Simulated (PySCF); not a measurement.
# PI⁻: changing the method

Starting from one script, swap the method and compare what comes out for PI⁻.

Computed with PySCF 2.14.0. Level: method and basis as typed in the scripts.

3 further runs of the same task are left out: 3 that didn't finish.

**1. The starting structure**

PI⁻: 2 atoms, charge -1, spin multiplicity 2.

Bond lengths: P1–I2 2.228 Å.

**2. The base run**

Contents of input.py:

```python
from pyscf import gto, dft

mol = gto.M(
    atom='P 0 0 0; I 0 0 2.228',
    basis='crenbl',
    ecp={'P': 'crenbl', 'I': 'crenbl'},
    charge=-1,
    spin=1,
    verbose=4,
)
mf = dft.UKS(mol, xc='camb3lyp')
mf.kernel()
mf.dip_moment()
print('orbital energies (hartree):', [e[max(0, n-3):n+3].round(4) for e, n in zip(mf.mo_energy, mol.nelec)])
```

The run is started by

```
$ OMP_NUM_THREADS=1 python input.py
```

What it wrote:

```text
PySCF version 2.14.0

[INPUT] verbose = 4
[INPUT] num. atoms = 2
[INPUT] num. electrons = 23
[INPUT] charge = -1
[INPUT] spin (= nelec alpha-beta = 2S) = 1
[INPUT] symmetry False subgroup None
[INPUT] Mole.unit = angstrom
[INPUT] Symbol           X                Y                Z      unit          X                Y                Z       unit  Magmom
[INPUT]  1 P      0.000000000000   0.000000000000   0.000000000000 AA    0.000000000000   0.000000000000   0.000000000000 Bohr   0.0
[INPUT]  2 I      0.000000000000   0.000000000000   2.228000000000 AA    0.000000000000   0.000000000000   4.210309805531 Bohr   0.0

nuclear repulsion = 20.1885381185817
number of shells = 18
number of NR pGTOs = 48
number of NR cGTOs = 48
basis = crenbl
ecp = {'P': 'crenbl', 'I': 'crenbl'}

******** <class 'pyscf.dft.uks.UKS'> ********
method = UKS
initial guess = minao
damping factor = 0
level_shift factor = 0
DIIS = <class 'pyscf.scf.diis.CDIIS'>
diis_start_cycle = 1
diis_space = 8
diis_damp = 0
SCF conv_tol = 1e-09
SCF conv_tol_grad = None
SCF max_cycles = 50
direct_scf = True
direct_scf_tol = 1e-13
number electrons alpha = 12  beta = 11
XC library pyscf.dft.libxc version 7.0.0
    S. Lehtola, C. Steigemann, M. J.T. Oliveira, and M. A.L. Marques.,  SoftwareX 7, 1–5 (2018)
XC functionals = camb3lyp
    T. Yanai, D. P. Tew, and N. C. Handy.,  Chem. Phys. Lett. 393, 51 (2004)
radial grids:
    Treutler-Ahlrichs [JCP 102, 346 (1995); DOI:10.1063/1.469408] (M4) radial grids

becke partition: Becke, JCP 88, 2547 (1988); DOI:10.1063/1.454033
pruning grids: <function nwchem_prune>
grids dens level: 3
symmetrized grids: False
atomic radii adjust function: <function treutler_atomic_radii_adjust>
small_rho_cutoff = 0
Set gradient conv threshold to 3.16228e-05
tot grids = 41144
init E= -99.6075594596756
[... the frontier-level lines of each cycle are left out ...]

cycle= 1 E= -117.131345197094  delta_E= -17.5  |g|= 1.58  |ddm|= 10.7
cycle= 2 E= -117.540623578523  delta_E= -0.409  |g|= 0.937  |ddm|= 15.8
cycle= 3 E= -117.861629087196  delta_E= -0.321  |g|= 0.098  |ddm|= 6.13
cycle= 4 E= -117.868526550104  delta_E= -0.0069  |g|= 0.0283  |ddm|= 0.621
cycle= 5 E= -117.869168589132  delta_E= -0.000642  |g|= 0.00472  |ddm|= 0.0686
cycle= 6 E= -117.869196650991  delta_E= -2.81e-05  |g|= 0.00152  |ddm|= 0.0128
cycle= 7 E= -117.869204979984  delta_E= -8.33e-06  |g|= 0.000216  |ddm|= 0.0129
cycle= 8 E= -117.869205133199  delta_E= -1.53e-07  |g|= 3.37e-05  |ddm|= 0.00146
cycle= 9 E= -117.869205135969  delta_E= -2.77e-09  |g|= 1.32e-05  |ddm|= 0.000453
cycle= 10 E= -117.86920513654  delta_E= -5.71e-10  |g|= 5.33e-06  |ddm|= 0.000142
Extra cycle  E= -117.869205136626  delta_E= -8.59e-11  |g|= 2.94e-06  |ddm|= 3.65e-05
converged SCF energy = -117.869205136626  <S^2> = 0.75097107  2S+1 = 2.0009708

WARN: System has nonzero charge -1; the dipole moment is origin-dependent.
Location of origin: [0. 0. 0.]

Dipole moment(X, Y, Z, Debye): -0.00000,  0.00000, -3.11011
orbital energies (hartree): [array([-0.1482, -0.0276,  0.005 ,  0.2476,  0.5831,  0.6349]), array([-0.1453, -0.1338,  0.0169,  0.1812,  0.2571,  0.5927])]
```

It took 2.6 s on 1 thread of Intel Xeon 6975P-C, shared host; peak memory 0.2 GiB.

It gives: E(SCF) = -117.869205 Eh, 10 cycles, ⟨S²⟩ = 0.751.

The bond length is a typed value, not an optimised one. The dipole of an ion depends on the origin.

**3. Population analysis**

Edit 1 changes step after the SCF: none → analyze.

Changes to input.py since step 2:

```diff
@@ -12,2 +12,3 @@
 mf.kernel()
+mf.mulliken_pop()
 mf.dip_moment()
```

The run is started by

```
$ OMP_NUM_THREADS=1 python input.py
```

What it wrote:

```text
PySCF version 2.14.0

[INPUT] verbose = 4
[INPUT] num. atoms = 2
[INPUT] num. electrons = 23
[INPUT] charge = -1
[INPUT] spin (= nelec alpha-beta = 2S) = 1
[INPUT] symmetry False subgroup None
[INPUT] Mole.unit = angstrom
[INPUT] Symbol           X                Y                Z      unit          X                Y                Z       unit  Magmom
[INPUT]  1 P      0.000000000000   0.000000000000   0.000000000000 AA    0.000000000000   0.000000000000   0.000000000000 Bohr   0.0
[INPUT]  2 I      0.000000000000   0.000000000000   2.228000000000 AA    0.000000000000   0.000000000000   4.210309805531 Bohr   0.0

nuclear repulsion = 20.1885381185817
number of shells = 18
number of NR pGTOs = 48
number of NR cGTOs = 48
basis = crenbl
ecp = {'P': 'crenbl', 'I': 'crenbl'}

******** <class 'pyscf.dft.uks.UKS'> ********
method = UKS
initial guess = minao
damping factor = 0
level_shift factor = 0
DIIS = <class 'pyscf.scf.diis.CDIIS'>
diis_start_cycle = 1
diis_space = 8
diis_damp = 0
SCF conv_tol = 1e-09
SCF conv_tol_grad = None
SCF max_cycles = 50
direct_scf = True
direct_scf_tol = 1e-13
number electrons alpha = 12  beta = 11
XC library pyscf.dft.libxc version 7.0.0
    S. Lehtola, C. Steigemann, M. J.T. Oliveira, and M. A.L. Marques.,  SoftwareX 7, 1–5 (2018)
XC functionals = camb3lyp
    T. Yanai, D. P. Tew, and N. C. Handy.,  Chem. Phys. Lett. 393, 51 (2004)
radial grids:
    Treutler-Ahlrichs [JCP 102, 346 (1995); DOI:10.1063/1.469408] (M4) radial grids

becke partition: Becke, JCP 88, 2547 (1988); DOI:10.1063/1.454033
pruning grids: <function nwchem_prune>
grids dens level: 3
symmetrized grids: False
atomic radii adjust function: <function treutler_atomic_radii_adjust>
small_rho_cutoff = 0
Set gradient conv threshold to 3.16228e-05
tot grids = 41144
init E= -99.6075594596756
[... the frontier-level lines of each cycle are left out ...]

cycle= 1 E= -117.131345197094  delta_E= -17.5  |g|= 1.58  |ddm|= 10.7
cycle= 2 E= -117.540623578523  delta_E= -0.409  |g|= 0.937  |ddm|= 15.8
cycle= 3 E= -117.861629087196  delta_E= -0.321  |g|= 0.098  |ddm|= 6.13
cycle= 4 E= -117.868526550104  delta_E= -0.0069  |g|= 0.0283  |ddm|= 0.621
cycle= 5 E= -117.869168589132  delta_E= -0.000642  |g|= 0.00472  |ddm|= 0.0686
cycle= 6 E= -117.869196650991  delta_E= -2.81e-05  |g|= 0.00152  |ddm|= 0.0128
cycle= 7 E= -117.869204979984  delta_E= -8.33e-06  |g|= 0.000216  |ddm|= 0.0129
cycle= 8 E= -117.869205133199  delta_E= -1.53e-07  |g|= 3.37e-05  |ddm|= 0.00146
cycle= 9 E= -117.869205135969  delta_E= -2.77e-09  |g|= 1.32e-05  |ddm|= 0.000453
cycle= 10 E= -117.86920513654  delta_E= -5.71e-10  |g|= 5.33e-06  |ddm|= 0.000142
Extra cycle  E= -117.869205136626  delta_E= -8.59e-11  |g|= 2.94e-06  |ddm|= 3.65e-05
converged SCF energy = -117.869205136626  <S^2> = 0.75097107  2S+1 = 2.0009708
 ** Mulliken pop       alpha | beta **
pop of  0 P 3s       -0.00001 | -0.00001
pop of  0 P 4s       -0.09798 | -0.09687
pop of  0 P 5s        0.58467 | 0.58233
pop of  0 P 6s        0.50260 | 0.48377
pop of  0 P 3px      -0.00039 | -0.00037
pop of  0 P 3py      -0.00039 | -0.00005
pop of  0 P 3pz      -0.00014 | -0.00013
pop of  0 P 4px      -0.00401 | -0.00348
pop of  0 P 4py      -0.00441 | -0.00051
pop of  0 P 4pz      -0.00229 | -0.00211
pop of  0 P 5px       0.37657 | 0.33931
pop of  0 P 5py       0.39505 | 0.04997
pop of  0 P 5pz       0.20350 | 0.19229
pop of  0 P 6px       0.61894 | 0.59007
pop of  0 P 6py       0.60155 | 0.08844
pop of  0 P 6pz       0.09229 | 0.09551
pop of  1 I 5s       -1.18167 | -1.18397
pop of  1 I 6s        1.56673 | 1.57035
pop of  1 I 7s        0.61996 | 0.62007
pop of  1 I 5px      -0.05257 | -0.05207
pop of  1 I 5py      -0.05263 | -0.04689
pop of  1 I 5pz      -0.04443 | -0.04554
pop of  1 I 6px       0.45404 | 0.45015
pop of  1 I 6py       0.45418 | 0.40964
pop of  1 I 6pz       0.39882 | 0.40818
pop of  1 I 7px       0.59900 | 0.59696
pop of  1 I 7py       0.59908 | 0.56874
pop of  1 I 7pz       0.34961 | 0.36735
pop of  1 I 4dxy      0.23555 | 0.23569
pop of  1 I 4dyz      0.23567 | 0.23507
pop of  1 I 4dz^2     0.23529 | 0.23536
pop of  1 I 4dxz      0.23593 | 0.23593
pop of  1 I 4dx2-y2    0.23555 | 0.23569
pop of  1 I 5dxy      0.26660 | 0.26672
pop of  1 I 5dyz      0.26599 | 0.26607
pop of  1 I 5dz^2     0.26582 | 0.26576
pop of  1 I 5dxz      0.26607 | 0.26605
pop of  1 I 5dx2-y2    0.26660 | 0.26671
pop of  1 I 6dxy      0.41896 | 0.41906
pop of  1 I 6dyz      0.41903 | 0.41916
pop of  1 I 6dz^2     0.41842 | 0.41843
pop of  1 I 6dxz      0.41898 | 0.41896
pop of  1 I 6dx2-y2    0.41896 | 0.41906
pop of  1 I 7dxy      0.07889 | 0.07854
pop of  1 I 7dyz      0.08689 | 0.08140
pop of  1 I 7dz^2     0.08881 | 0.08923
pop of  1 I 7dxz      0.08745 | 0.08746
pop of  1 I 7dx2-y2    0.07890 | 0.07854
In total            12.00000 | 11.00000
 ** Mulliken atomic charges   ( Nelec_alpha | Nelec_beta ) **
charge of  0P =     -0.58369  (     3.26552      2.31816 )
charge of  1I =     -0.41631  (     8.73448      8.68184 )

WARN: System has nonzero charge -1; the dipole moment is origin-dependent.
Location of origin: [0. 0. 0.]

Dipole moment(X, Y, Z, Debye): -0.00000,  0.00000, -3.11011
orbital energies (hartree): [array([-0.1482, -0.0276,  0.005 ,  0.2476,  0.5831,  0.6349]), array([-0.1453, -0.1338,  0.0169,  0.1812,  0.2571,  0.5927])]
```

Run time: 2.2 s. Hardware: 1 thread of Intel Xeon 6975P-C, shared host.

Outcome: E(SCF) = -117.869205 Eh (no change), 10 cycles, ⟨S²⟩ = 0.751.

**4. MP2 (UHF)**

Edit 2 changes step after the SCF: none → mp2; SCF type: UKS → UHF; functional: camb3lyp → none (Hartree–Fock).

Changes to input.py since step 2:

```diff
@@ -1,2 +1,2 @@
-from pyscf import gto, dft
+from pyscf import gto, scf, mp
 
@@ -10,4 +10,5 @@
 )
-mf = dft.UKS(mol, xc='camb3lyp')
+mf = scf.UHF(mol)
 mf.kernel()
+mp.MP2(mf).kernel()
 mf.dip_moment()
```

The run is started by

```
$ OMP_NUM_THREADS=1 python input.py
```

What it wrote:

```text
PySCF version 2.14.0

[INPUT] verbose = 4
[INPUT] num. atoms = 2
[INPUT] num. electrons = 23
[INPUT] charge = -1
[INPUT] spin (= nelec alpha-beta = 2S) = 1
[INPUT] symmetry False subgroup None
[INPUT] Mole.unit = angstrom
[INPUT] Symbol           X                Y                Z      unit          X                Y                Z       unit  Magmom
[INPUT]  1 P      0.000000000000   0.000000000000   0.000000000000 AA    0.000000000000   0.000000000000   0.000000000000 Bohr   0.0
[INPUT]  2 I      0.000000000000   0.000000000000   2.228000000000 AA    0.000000000000   0.000000000000   4.210309805531 Bohr   0.0

nuclear repulsion = 20.1885381185817
number of shells = 18
number of NR pGTOs = 48
number of NR cGTOs = 48
basis = crenbl
ecp = {'P': 'crenbl', 'I': 'crenbl'}

******** <class 'pyscf.scf.uhf.UHF'> ********
method = UHF
initial guess = minao
damping factor = 0
level_shift factor = 0
DIIS = <class 'pyscf.scf.diis.CDIIS'>
diis_start_cycle = 1
diis_space = 8
diis_damp = 0
SCF conv_tol = 1e-09
SCF conv_tol_grad = None
SCF max_cycles = 50
direct_scf = True
direct_scf_tol = 1e-13
number electrons alpha = 12  beta = 11
Set gradient conv threshold to 3.16228e-05
init E= -97.2468811966065
[... the frontier-level lines of each cycle are left out ...]

cycle= 1 E= -115.288479055863  delta_E=  -18  |g|= 1.29  |ddm|= 13.8
cycle= 2 E= -115.684295466714  delta_E= -0.396  |g|= 0.514  |ddm|= 9.51
cycle= 3 E= -115.756533115017  delta_E= -0.0722  |g|= 0.0215  |ddm|=  2.4
cycle= 4 E= -115.756943469168  delta_E= -0.00041  |g|= 0.00619  |ddm|= 0.0938
cycle= 5 E= -115.757000846973  delta_E= -5.74e-05  |g|= 0.00274  |ddm|= 0.0147
cycle= 6 E= -115.757020353239  delta_E= -1.95e-05  |g|= 0.000872  |ddm|= 0.0137
cycle= 7 E= -115.757022533416  delta_E= -2.18e-06  |g|= 0.000221  |ddm|= 0.00593
cycle= 8 E= -115.757022644761  delta_E= -1.11e-07  |g|= 9.04e-05  |ddm|= 0.0026
cycle= 9 E= -115.75702267495  delta_E= -3.02e-08  |g|= 4.11e-05  |ddm|= 0.00136
cycle= 10 E= -115.757022682831  delta_E= -7.88e-09  |g|= 1.45e-05  |ddm|= 0.000612
cycle= 11 E= -115.757022683772  delta_E= -9.41e-10  |g|= 4.7e-06  |ddm|= 0.000191
Extra cycle  E= -115.757022683813  delta_E= -4.08e-11  |g|= 2.75e-06  |ddm|= 4.03e-05
converged SCF energy = -115.757022683813  <S^2> = 0.75256097  2S+1 = 2.0025593

******** <class 'pyscf.mp.ump2.UMP2'> ********
nocc = (np.int64(12), np.int64(11)), nmo = (48, 48)
E(UMP2) = -116.016168493708  E_corr = -0.25914580989525
E(SCS-UMP2) = -115.998308236631  E_corr = -0.241285552817771
E_corr(same-spin) = -0.0804108681421479
E_corr(oppo-spin) = -0.178734941753102

WARN: System has nonzero charge -1; the dipole moment is origin-dependent.
Location of origin: [0. 0. 0.]

Dipole moment(X, Y, Z, Debye): -0.00000, -0.00000, -3.49463
orbital energies (hartree): [array([-0.2025, -0.0861, -0.0483,  0.3288,  0.6919,  0.7386]), array([-0.1941, -0.1806, -0.0257,  0.2772,  0.3456,  0.7085])]
```

It took 0.73 s on 1 thread of Intel Xeon 6975P-C, shared host.

This run: E(SCF) = -115.757023 Eh, 11 cycles, E(MP2) − E(SCF) = -0.25915 Eh, ⟨S²⟩ = 0.753.

(Part 1 of 2 ends here.)
